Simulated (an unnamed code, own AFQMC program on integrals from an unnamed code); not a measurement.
# GeNH (singlet): quantum Monte Carlo beside coupled cluster at distance Ge1–N2 = 2.016 Å, cc-pVDZ

Aim: compute GeNH (singlet) with auxiliary-field quantum Monte Carlo on the same integrals as coupled cluster, and set the energies side by side.

Computed with the unnamed code, Gaussian basis, and an in-house AFQMC program on its integrals; all values are calculated. Level: cc-pVDZ, frozen cores.

The runs, in order: PBE (unrestricted); r2SCAN (unrestricted); PBE0 (unrestricted); B3LYP (unrestricted); wB97M-V (unrestricted); B2PLYP (unrestricted); CCSD(T) on RHF; CCSDT(Q) on RHF; Phaseless AFQMC, CISD trial on RHF; Phaseless AFQMC, single-determinant trial on RHF; Free-projection AFQMC, CISD trial on RHF; Phaseless AFQMC, single-determinant trial on RHF; Phaseless AFQMC, CISD trial on RHF; UHF; CCSD(T) on UHF; CCSDT(Q) on UHF; Phaseless AFQMC, single-determinant trial on UHF; Phaseless AFQMC, single-determinant trial on UHF; Phaseless AFQMC, CISD trial on UHF.

16 further runs of the same task are left out: 1 for a known fault of the program, 15 that didn't finish.

## (1) The geometry

The geometry derives from a PBE0/def2-TZVP stationary point (not a proven minimum). One bond is set to the value named and the two fragments are kept rigid. No spin-orbit coupling is included. The filled d shell of Ge may be among the frozen orbitals whatever the setting's name suggests; the logs give the count.

3 atoms, charge 0, spin multiplicity 1.

Atoms are counted from 1 here; the program's logs count them from 0.

Bond lengths: Ge1–N2 2.016 Å, Ge1–H3 1.520 Å. Angles: N2–Ge1–H3 180.0°.

## (2) PBE (unrestricted)

File in.yaml:

```yaml
crystal:
  periodic: [false, false, false]
  atoms:
    - {symbol: Ge, position_ang: [0.000000, 0.000000, 0.165426]}
    - {symbol: N, position_ang: [0.000000, 0.000000, -1.850574]}
    - {symbol: H, position_ang: [0.000000, 0.000000, 1.685149]}
basis:
  gaussian: {orbitals: cc-pVDZ}
magnetization: {spin_polarized: true, initial_magnetization: 0}
hamiltonian: {xc: {name: PBE}}
output: {orbitals: {seedname: orbitals}}
```

On the command line:

```
> dft run in.yaml --threads 1 --pin off --events-out ev --progress --plain --max-ram 1382MiB
```

Standard output:

```text
Functional definition: PBE
  name "PBE"
  cite "Perdew, Burke & Ernzerhof, Phys. Rev. Lett. 77, 3865 (1996) doi:10.1103/PhysRevLett.77.3865"
  parent pbe
  parameter kappa = 0.804
  parameter beta = 0.06672455060314922
  exchange = pbe_x(kappa = kappa, mu = beta*pi^2/3)
  correlation = pbe_c(beta = beta)
507 factors; integrals over basis functions are off by at most 1.3e-3 eV
mean field evaluation 1: about -57987.7860 eV, gradient 6.0e1 eV
mean field evaluation 2: about -57805.1429 eV, gradient 1.2e2 eV
mean field evaluation 4: about -58004.7573 eV, gradient 2.6e1 eV
mean field evaluation 8: about -58008.5492 eV, gradient 5.2e-1 eV
mean field evaluation 16: about -58008.5484 eV, gradient 4.2e-5 eV
mean field evaluation 32: about -58008.3337 eV, gradient 2.1e0 eV
mean field -58008.55933699 eV, -2131.7752360207 hartree, gradient 1.5e-5 eV, S^2 0.232835; 7 other end points of the search recorded, 0 dependent functions left out
reference -58008.55936221 eV, -2131.7752369473 hartree; 20, 20 occupied and 26, 26 virtual orbitals, 507 factors
Total energy: -58008.55936221 eV, -2131.7752369473 hartree
```

It took 2.8 s on 1 thread of Intel Xeon Platinum 8259CL at 2.50GHz (Skylake/Cascade Lake), shared host.

From the report: ⟨S²⟩ of the determinant 0.233 (pure singlet: 0.00).

## (3) r2SCAN (unrestricted)

Changes to in.yaml since step 2:

```diff
@@ -9,3 +9,2 @@
 magnetization: {spin_polarized: true, initial_magnetization: 0}
-hamiltonian: {xc: {name: PBE}}
-output: {orbitals: {seedname: orbitals}}
+hamiltonian: {xc: {name: r2SCAN}}
```

Launched as before.

Standard output, shortened:

```text
Functional definition: r2SCAN
  name "r2SCAN"
  cite "Furness, Kaplan, Ning, Perdew & Sun, J. Phys. Chem. Lett. 11, 8208 (2020) doi:10.1021/acs.jpclett.0c02405"
  cite "Furness, Kaplan, Ning, Perdew & Sun, J. Phys. Chem. Lett. 11, 9248 (2020) doi:10.1021/acs.jpclett.0c03077"
  parent r2scan
[...]
507 factors; integrals over basis functions are off by at most 1.3e-3 eV
[...]
mean field -58017.49446923 eV, -2132.1035960742 hartree, gradient 1.8e-5 eV, S^2 0.985194; 5 other end points of the search recorded, 0 dependent functions left out
reference -58017.49447807 eV, -2132.1035963990 hartree; 20, 20 occupied and 26, 26 virtual orbitals, 507 factors
Total energy: -58017.49447807 eV, -2132.1035963990 hartree
```

It took 11 s on 1 thread of Intel Xeon Platinum 8259CL at 2.50GHz (Skylake/Cascade Lake), shared host.

From the report: ⟨S²⟩ of the determinant 0.985 (pure singlet: 0.00). The determinant is far from a pure spin state, so its energy mixes those of several spin states (harmless only where they are near-degenerate, as at dissociation).

## (4) PBE0 (unrestricted)

Changes to in.yaml since step 3:

```diff
@@ -9,2 +9,3 @@
 magnetization: {spin_polarized: true, initial_magnetization: 0}
-hamiltonian: {xc: {name: r2SCAN}}
+hamiltonian: {xc: {name: PBE0}}
+output: {orbitals: {seedname: orbitals}}
```

Same command.

Standard output, shortened:

```text
Functional definition: PBE0
  name "PBE0"
  cite "Adamo & Barone, J. Chem. Phys. 110, 6158 (1999) doi:10.1063/1.478522"
  cite "Perdew, Burke & Ernzerhof, Phys. Rev. Lett. 77, 3865 (1996) doi:10.1103/PhysRevLett.77.3865"
  parent pbe
[...]
507 factors; integrals over basis functions are off by at most 1.3e-3 eV
[...]
mean field -58009.45234772 eV, -2131.8080535596 hartree, gradient 2.6e-5 eV, S^2 1.042860; 6 other end points of the search recorded, 0 dependent functions left out
reference -58009.45236880 eV, -2131.8080543343 hartree; 20, 20 occupied and 26, 26 virtual orbitals, 507 factors
Total energy: -58009.45236880 eV, -2131.8080543343 hartree
```

Wall time 8 s (1 thread of Intel Xeon Platinum 8259CL at 2.50GHz (Skylake/Cascade Lake), shared host).

From the report: ⟨S²⟩ of the determinant 1.043 (pure singlet: 0.00). The determinant is far from a pure spin state, so its energy mixes those of several spin states (harmless only where they are near-degenerate, as at dissociation).

## (5) B3LYP (unrestricted)

Changes to in.yaml since step 4:

```diff
@@ -9,3 +9,2 @@
 magnetization: {spin_polarized: true, initial_magnetization: 0}
-hamiltonian: {xc: {name: PBE0}}
-output: {orbitals: {seedname: orbitals}}
+hamiltonian: {xc: {name: B3LYP}}
```

Launched as before.

Standard output, shortened:

```text
Functional definition: B3LYP
  name "B3LYP"
  cite "Stephens, Devlin, Chabalowski & Frisch, J. Phys. Chem. 98, 11623 (1994) doi:10.1021/j100096a001"
  cite "Becke, Phys. Rev. A 38, 3098 (1988) doi:10.1103/PhysRevA.38.3098"
  cite "Lee, Yang & Parr, Phys. Rev. B 37, 785 (1988) doi:10.1103/PhysRevB.37.785"
  cite "Vosko, Wilk & Nusair, Can. J. Phys. 58, 1200 (1980) doi:10.1139/p80-159"
[...]
507 factors; integrals over basis functions are off by at most 1.3e-3 eV
[...]
mean field -58019.71026085 eV, -2132.1850249143 hartree, gradient 1.1e-5 eV, S^2 0.756906; 8 other end points of the search recorded, 0 dependent functions left out
reference -58019.71044049 eV, -2132.1850315157 hartree; 20, 20 occupied and 26, 26 virtual orbitals, 507 factors
Total energy: -58019.71044049 eV, -2132.1850315157 hartree
```

Wall time 7 s (1 thread of Intel Xeon Platinum 8259CL at 2.50GHz (Skylake/Cascade Lake), shared host).

From the report: ⟨S²⟩ of the determinant 0.757 (pure singlet: 0.00). The determinant is far from a pure spin state, so its energy mixes those of several spin states (harmless only where they are near-degenerate, as at dissociation).

## (6) wB97M-V (unrestricted)

Changes to in.yaml since step 5:

```diff
@@ -9,2 +9,3 @@
 magnetization: {spin_polarized: true, initial_magnetization: 0}
-hamiltonian: {xc: {name: B3LYP}}
+hamiltonian: {xc: {name: wB97M-V}}
+output: {orbitals: {seedname: orbitals}}
```

Same command.

Standard output, shortened:

```text
Functional definition: wB97M-V
  name "wB97M-V"
  cite "Mardirossian & Head-Gordon, J. Chem. Phys. 144, 214110 (2016) doi:10.1063/1.4952647"
  cite "Becke, J. Chem. Phys. 107, 8554 (1997) doi:10.1063/1.475007"
  cite "Vydrov & Van Voorhis, J. Chem. Phys. 133, 244103 (2010) doi:10.1063/1.3521275"
  # Of w^i u^j: cxij and so on, Table III.
[...]
  gx(w, u) = 1 - cx + cx01*u + cx10*w
  gss(w, u) = css00 + css04*u^4 + css10*w + css20*w^2 + css43*w^4*u^3
  gos(w, u) = cos00 + cos10*w + (cos20 + cos21*u)*w^2 + (cos60 + cos61*u)*w^6
[...]
      + integral(e_c_pw_mod_opposite_spin*gos(b97_w_opposite, b97_u_opposite)) + vv10(b, c)
507 factors; integrals over basis functions are off by at most 1.3e-3 eV
132 factors; integrals over basis functions are off by at most 9.3e-6 eV
[...]
mean field -58014.43497845 eV, -2131.9911618617 hartree, gradient 2.5e-5 eV, S^2 1.043360; 7 other end points of the search recorded, 0 dependent functions left out
reference -58014.43500635 eV, -2131.9911628869 hartree; 20, 20 occupied and 26, 26 virtual orbitals, 507 factors
Total energy: -58014.43500635 eV, -2131.9911628869 hartree
```

Wall time 24 s (1 thread of Intel Xeon Platinum 8259CL at 2.50GHz (Skylake/Cascade Lake), shared host).

From the report: ⟨S²⟩ of the determinant 1.043 (pure singlet: 0.00). The determinant is far from a pure spin state, so its energy mixes those of several spin states (harmless only where they are near-degenerate, as at dissociation).

## (7) B2PLYP (unrestricted)

Changes to in.yaml since step 6:

```diff
@@ -9,3 +9,3 @@
 magnetization: {spin_polarized: true, initial_magnetization: 0}
-hamiltonian: {xc: {name: wB97M-V}}
-output: {orbitals: {seedname: orbitals}}
+hamiltonian: {xc: {name: B2PLYP}}
+correlation: {electrons: outside_noble_gas}
```

Launched as before.

Standard output, shortened:

```text
Functional definition: B2PLYP
  name "B2PLYP"
  cite "Grimme, J. Chem. Phys. 124, 034108 (2006) doi:10.1063/1.2148954"
  cite "Becke, Phys. Rev. A 38, 3098 (1988) doi:10.1103/PhysRevA.38.3098"
  cite "Lee, Yang & Parr, Phys. Rev. B 37, 785 (1988) doi:10.1103/PhysRevB.37.785"
[...]
507 factors; integrals over basis functions are off by at most 1.3e-3 eV
[...]
mean field -58003.55304857 eV, -2131.5912583148 hartree, gradient 1.6e-6 eV, S^2 1.534531; 5 other end points of the search recorded, 0 dependent functions left out
15 core orbitals not correlated: weight in the atoms' cores, before any rotation towards them, 0.997 or more for the frozen orbitals, at most 0.001 for the correlated occupied ones
reference -58003.55316356 eV, -2131.5912625403 hartree; 5, 5 occupied and 26, 26 virtual orbitals, 507 factors
second order -7.14216978 eV of doubles, -0.00000000 eV of singles
Total energy: -58005.48154940 eV, -2131.6621294129 hartree
```

It took 7.5 s on 1 thread of Intel Xeon Platinum 8259CL at 2.50GHz (Skylake/Cascade Lake), shared host.

From the report: ⟨S²⟩ of the determinant 1.535 (pure singlet: 0.00). The determinant is far from a pure spin state, so its energy mixes those of several spin states (harmless only where they are near-degenerate, as at dissociation).

## (8) CCSD(T) on RHF

Changes to in.yaml since step 7:

```diff
@@ -8,4 +8,3 @@
   gaussian: {orbitals: cc-pVDZ}
-magnetization: {spin_polarized: true, initial_magnetization: 0}
-hamiltonian: {xc: {name: B2PLYP}}
-correlation: {electrons: outside_noble_gas}
+magnetization: {spin_polarized: false}
+correlation: {method: ccsd_t, electrons: outside_noble_gas, hamiltonian_folder: ham}
```

The command is unchanged.

Standard output, shortened:

```text
Functional definition: HF
  name "HF"
  cite "Fock, Z. Phys. 61, 126 (1930) doi:10.1007/BF01340294"
  parent pbe
[...]
507 factors; integrals over basis functions are off by at most 1.3e-3 eV
[...]
mean field -57963.30924889 eV, -2130.1123259548 hartree, gradient 2.6e-6 eV, S^2 0.000000; 8 other end points of the search recorded, 0 dependent functions left out; unrestricted orbitals would lower it
determinant -57963.30924889 eV, -2130.1123259548 hartree, with singles and doubles -57972.32694936 eV, -2130.4437203344 hartree
determinant -57959.71448761 eV, -2129.9802209143 hartree, with singles and doubles -57966.55826481 eV, -2130.2317250873 hartree
determinant -57959.48954812 eV, -2129.9719545404 hartree, with singles and doubles -57965.94615047 eV, -2130.2092303004 hartree
[...]
unrestricted determinant -57966.52368404 eV, -2130.2304542674 hartree, S^2 2.1581
15 core orbitals not correlated: weight in the atoms' cores, before any rotation towards them, 0.999 or more for the frozen orbitals, at most 0.000 for the correlated occupied ones
reference -57963.30924889 eV, -2130.1123259548 hartree; 5, 5 occupied and 26, 26 virtual orbitals, 507 factors
second order -9.06003304 eV of doubles, -0.00000000 eV of singles
cycle   1  -9.01316696 eV  change    4.5e-3 eV  update   4.5e-3
[...]
cycle  10  -9.01532816 eV  change    9.8e-7 eV  update   2.2e-6
perturbative correction -0.92211454 eV, -0.0338870844 hartree
Total energy: -57973.24669160 eV, -2130.4775202383 hartree
```

Run time: 6.5 s. Hardware: 1 thread of Intel Xeon Platinum 8259CL at 2.50GHz (Skylake/Cascade Lake), shared host.

From the report: correlation -9.9374 eV; T1 0.097; largest double amplitude 0.19.

This run also writes the integrals to the folder ham.

## (9) CCSDT(Q) on RHF

Changes to in.yaml since step 8:

```diff
@@ -9,2 +9,2 @@
 magnetization: {spin_polarized: false}
-correlation: {method: ccsd_t, electrons: outside_noble_gas, hamiltonian_folder: ham}
+correlation: {method: ccsdt_q, electrons: outside_noble_gas}
```

Launched as before.

Standard output, shortened:

```text
Functional definition: HF
  name "HF"
  cite "Fock, Z. Phys. 61, 126 (1930) doi:10.1007/BF01340294"
  parent pbe
[...]
864 factors; integrals over basis functions are off by at most 2.6e-7 eV
[...]
mean field -57963.30937558 eV, -2130.1123306105 hartree, gradient 2.5e-6 eV, S^2 0.000000; 13 other end points of the search recorded, 0 dependent functions left out; unrestricted orbitals would lower it
determinant -57963.30937558 eV, -2130.1123306105 hartree, with singles and doubles -57972.32705088 eV, -2130.4437240654 hartree
determinant -57959.71460362 eV, -2129.9802251773 hartree, with singles and doubles -57966.55838367 eV, -2130.2317294556 hartree
determinant -57959.48965782 eV, -2129.9719585719 hartree, with singles and doubles -57965.94626668 eV, -2130.2092345708 hartree
[...]
unrestricted determinant -57966.52377829 eV, -2130.2304577311 hartree, S^2 2.1581
15 core orbitals not correlated: weight in the atoms' cores, before any rotation towards them, 0.999 or more for the frozen orbitals, at most 0.000 for the correlated occupied ones
reference -57963.30937558 eV, -2130.1123306105 hartree; 5, 5 occupied and 26, 26 virtual orbitals, 864 factors
second order -9.06002980 eV of doubles, -0.00000000 eV of singles
cycle   1  -7.16150468 eV  change     1.9e0 eV  update   4.1e-1
[...]
cycle  21  -9.85969834 eV  change   -1.2e-6 eV  update   6.9e-7
perturbative correction -0.23957115 eV, -0.0088040772 hartree
Total energy: -57973.40864507 eV, -2130.4834719184 hartree
```

It took 11 s on 1 thread of Intel Xeon Platinum 8259CL at 2.50GHz (Skylake/Cascade Lake), shared host.

From the report: correlation -10.0993 eV; T1 0.097; largest double amplitude 0.25.

## (10) Phaseless AFQMC, CISD trial on RHF

It reads the integrals that the CCSD(T) run on this determinant wrote.

On the command line:

```
> afqmc ham --method phaseless --trial cisd --walkers 100 --populations 1 --least-time 40 --time-step 0.005 --steps-per-block 50 --equilibration-blocks 28 --max-blocks 300 --target-error 0.00038 --factor-cut 1e-05 --seed 5536 --release-times 0.24,0.51,0.99,1.62,2.4 --release-step 0.03 --release-every 4 --taylor-order 6
```

Standard output:

```text
orbitals 31  electrons 5 5  factors 228 of 507
reference energy -2130.11232595 Eh
CCSD correlation -0.33130697 Eh in 14 cycles, weight of the determinant in the CISD state 0.6738
energy of the start -2130.443633 Eh
 block  time / (1/Eh)  mean weight  energy / Eh
     1     0.250  0.9982  -2130.438541
     2     0.500  0.9991  -2130.442980
     3     0.750  0.9992  -2130.442529
     4     1.000  1.0003  -2130.445518
     5     1.250  0.9996  -2130.456538
     6     1.500  1.0002  -2130.457250
     7     1.750  1.0005  -2130.462386
     8     2.000  1.0003  -2130.461623
     9     2.250  1.0002  -2130.453188
    10     2.500  0.9987  -2130.457612
    17     4.250  0.9993  -2130.454977
    25     6.250  1.0003  -2130.490306
    33     8.250  0.9989  -2130.463845
    41    10.250  1.0007  -2130.489300
    49    12.250  0.9980  -2130.479374
    57    14.250  0.9997  -2130.447680
    65    16.250  0.9979  -2130.501483
    73    18.250  1.0005  -2130.452330
    81    20.250  1.0000  -2130.468101
    89    22.250  1.0000  -2130.518569
    97    24.250  1.0004  -2130.471061
   105    26.250  1.0004  -2130.443952
   113    28.250  0.9996  -2130.445651
   121    30.250  1.0008  -2130.450659
   129    32.250  1.0009  -2130.463126
   137    34.250  1.0025  -2130.460478
   145    36.250  0.9995  -2130.433297
   153    38.250  0.9995  -2130.469151
   161    40.250  1.0012  -2130.448339
   169    42.250  1.0008  -2130.466130
   177    44.250  1.0009  -2130.467002
   185    46.250  0.9993  -2130.443675
   193    48.250  1.0001  -2130.456125
   201    50.250  0.9988  -2130.453631
   209    52.250  0.9981  -2130.463708
   217    54.250  0.9986  -2130.467706
   225    56.250  1.0017  -2130.529106
   233    58.250  0.9985  -2130.491498
   241    60.250  0.9998  -2130.474638
   249    62.250  1.0025  -2130.484619
   257    64.250  1.0002  -2130.466815
   265    66.250  1.0005  -2130.467143
   273    68.250  0.9986  -2130.481017
   281    70.250  1.0010  -2130.484853
   289    72.250  0.9996  -2130.449225
   297    74.250  0.9989  -2130.466927
   305    76.250  1.0008  -2130.460890
   313    78.250  1.0016  -2130.486940
   321    80.250  1.0028  -2130.462036
blocks merged  error / Eh  count
     1  0.001072  300
     2  0.001341  150
     4  0.001623  75
     8  0.001809  37
    16  0.002380  18
    32  0.002571  9
released: time / (1/Eh)  energy / Eh  error  mean overlap
  0.24  -2130.471762  0.002156  1.0057
  0.51  -2130.474222  0.002031  1.0029
  0.99  -2130.476018  0.001942  0.9972
  1.62  -2130.475728  0.003154  0.9904
  2.40  -2130.478227  0.003269  1.0187
energy -2130.470724 +/- 0.002380 Eh
```

Energy -57973.0618 ± 0.0648 eV. The run doesn't count as converged. Caveats: constraint bias not in the error; error not settled; error above the target.

## (11) Phaseless AFQMC, single-determinant trial on RHF

It reads the integrals that the CCSD(T) run on this determinant wrote.

On the command line:

```
> afqmc ham --method phaseless --trial hf --walkers 200 --populations 1 --least-time 40 --time-step 0.005 --steps-per-block 20 --equilibration-blocks 112 --max-blocks 600 --target-error 0.00114 --factor-cut 1e-05 --seed 541 --taylor-order 6
```

Standard output:

```text
orbitals 31  electrons 5 5  factors 228 of 507
reference energy -2130.11232595 Eh
CCSD correlation -0.33130697 Eh in 14 cycles, weight of the determinant in the CISD state 0.6738
energy of the start -2130.112326 Eh
 block  time / (1/Eh)  mean weight  energy / Eh
     1     0.100  1.0003  -2130.172047
     2     0.200  1.0011  -2130.225228
     3     0.300  1.0014  -2130.259112
     4     0.400  1.0012  -2130.284903
     5     0.500  1.0005  -2130.308964
     6     0.600  0.9997  -2130.317353
     7     0.700  1.0003  -2130.328647
     8     0.800  1.0015  -2130.374286
     9     0.900  1.0013  -2130.393435
    10     1.000  1.0024  -2130.392720
    18     1.800  1.0019  -2130.464840
    35     3.500  1.0002  -2130.436258
    52     5.200  1.0019  -2130.415027
    69     6.900  1.0022  -2130.466305
    86     8.600  1.0000  -2130.448681
   103    10.300  1.0007  -2130.431936
   120    12.000  0.9987  -2130.445121
   137    13.700  1.0011  -2130.496676
   154    15.400  1.0003  -2130.441012
   171    17.100  1.0014  -2130.428050
   188    18.800  1.0010  -2130.478397
   205    20.500  1.0004  -2130.584404
   222    22.200  0.9996  -2130.424011
   239    23.900  1.0000  -2130.413124
   256    25.600  0.9997  -2130.437557
   273    27.300  0.9980  -2130.389754
   290    29.000  0.9990  -2130.374379
   307    30.700  1.0007  -2130.428661
   324    32.400  1.0006  -2130.557613
   341    34.100  1.0001  -2130.454637
   358    35.800  1.0010  -2130.496751
   375    37.500  1.0032  -2130.455032
   392    39.200  1.0009  -2130.476056
   409    40.900  1.0005  -2130.500013
   426    42.600  1.0015  -2130.451159
   443    44.300  1.0010  -2130.572317
   460    46.000  1.0007  -2130.427125
   477    47.700  0.9994  -2130.474105
   494    49.400  0.9988  -2130.439548
   511    51.100  0.9995  -2130.453031
   528    52.800  0.9991  -2130.436173
   545    54.500  0.9999  -2130.468463
   562    56.200  1.0007  -2130.487875
   579    57.900  0.9994  -2130.400884
   596    59.600  0.9991  -2130.498658
   613    61.300  0.9997  -2130.449555
   630    63.000  0.9969  -2130.500102
   647    64.700  1.0007  -2130.462951
   664    66.400  1.0002  -2130.435138
   681    68.100  1.0004  -2130.442422
   698    69.800  0.9999  -2130.464288
blocks merged  error / Eh  count
     1  0.001662  600
     2  0.002195  300
     4  0.002758  150
     8  0.003420  75
    16  0.003185  37
    32  0.003954  18
    64  0.004134  9
energy -2130.457957 +/- 0.003954 Eh
```

Energy -57972.7143 ± 0.1076 eV. The run doesn't count as converged. Caveats: constraint bias not in the error; error above the target.

## (12) Free-projection AFQMC, CISD trial on RHF

It reads the integrals that the CCSD(T) run on this determinant wrote.

On the command line:

```
> afqmc ham --method free --trial cisd --walkers 100 --time-step 0.03 --max-blocks 80 --target-error 0.00038 --factor-cut 1e-05 --seed 3431 --times 0,0.21,0.42,0.81,1.2,1.8,2.4,3 --taylor-order 8
```

Standard output:

```text
orbitals 31  electrons 5 5  factors 228 of 507
reference energy -2130.11232595 Eh
CCSD correlation -0.33130697 Eh in 14 cycles, weight of the determinant in the CISD state 0.6738
repeat  energy at the last time / Eh  error
    10  -2130.474811  0.005802
    20  -2130.482754  0.005209
    30  -2130.478869  0.004075
    40  -2130.476979  0.003393
    50  -2130.476338  0.002928
    60  -2130.476691  0.002588
    70  -2130.477034  0.002554
    80  -2130.474878  0.002508
time / (1/Eh)  energy / Eh  error  mean overlap
  0.00  -2130.444587  0.001965  1.4876
  0.21  -2130.456695  0.001685  1.4844
  0.42  -2130.462617  0.001389  1.4918
  0.81  -2130.468881  0.001558  1.4985
  1.20  -2130.471187  0.001729  1.5171
  1.80  -2130.472406  0.001582  1.5460
  2.40  -2130.475532  0.001954  1.5749
  3.00  -2130.474878  0.002508  1.6152
energy -2130.474878 +/- 0.002508 Eh
```

Energy -57973.1748 ± 0.0683 eV. The run doesn't count as converged. Caveats: remainder of the start not in the error; error above the target.

(Part 1 of 2 ends here.)
